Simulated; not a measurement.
**Se²⁺ in [Ar] 3d10 4s2 4p2: an all-electron calculation**

Wanted: eigenvalues, radial structure and energy terms of the selenium ion Se2+.

Program: a radial shooting solver on a logarithmic mesh, Libxc functionals. Level of theory: Dirac Kohn-Sham, AM05, spin-unpolarised, spherical densities, finite nucleus; open shells are shared between the two j in proportion to 2j + 1. These are calculated values, not measurements, unless marked.

### 1 The system

```
element            : selenium (Z = 34)
charge             : +2
electrons          : 32
configuration      : [Ar] 3d10 4s2 4p2
nuclear rms radius : 4.14 fm
```

Outer shells as boxes (Hund's rule):

Se²⁺
```
[Ar] core
3d [↑↓][↑↓][↑↓][↑↓][↑↓]
4s [↑↓]
4p [↑ ][↑ ][  ]
```

### 2 The run

The run's settings:

```text
Z 34
configuration [Ar] 3d10 4s2 4p2
relativity Dirac
functional am05,am05
spin unpolarised
j_filling average
nucleus finite rms 4.14 fm
c 137.035999084
```

The run is started by

```sh
$ python run_ks.py task.json out
```

This one command runs every case of the session in turn.

**Question.** What will this run give?

As calculated:

| quantity | value |
| --- | --- |
| total energy | -2425.94249 hartree |
| exchange-correlation share of it | 3.47 % |
| −T/E | 1.0237 |
| highest occupied level | 4p3/2, -25.287 eV |
| most extended occupied level | 4p3/2, <r> = 1.99 bohr |
| radius at density 0.001 e/bohr³ | 3.57 bohr |
| maxima of the radial density | 3 |
| ionisation energy, NIST | 31.70 (exp.) eV |

**Reading.** 4 principal shells are occupied and 3 maxima appear in the radial density; where shells overlap, one shows as a shoulder or not at all. −T/E is 1.024: with relativity the kinetic term as defined here no longer equals −E. Minus the highest eigenvalue, 25.287 eV, is 80 % of the tabulated ionisation energy (31.70 eV); the potential of a semilocal functional falls off too fast, so its top eigenvalue is too shallow. Spin polarisation and multiplet splitting are left out. Sharing an open shell by 2j + 1 raises it above the true ground level by a part of the spin-orbit splitting, which enters the differences from NIST.

**Sources of the measured values.**

From NIST: ionisation energy of Se²⁺ 31.697 ± 0.019 eV.

Time and hardware: the run behind this took 0.14 s of wall time on one thread (processor not recorded).
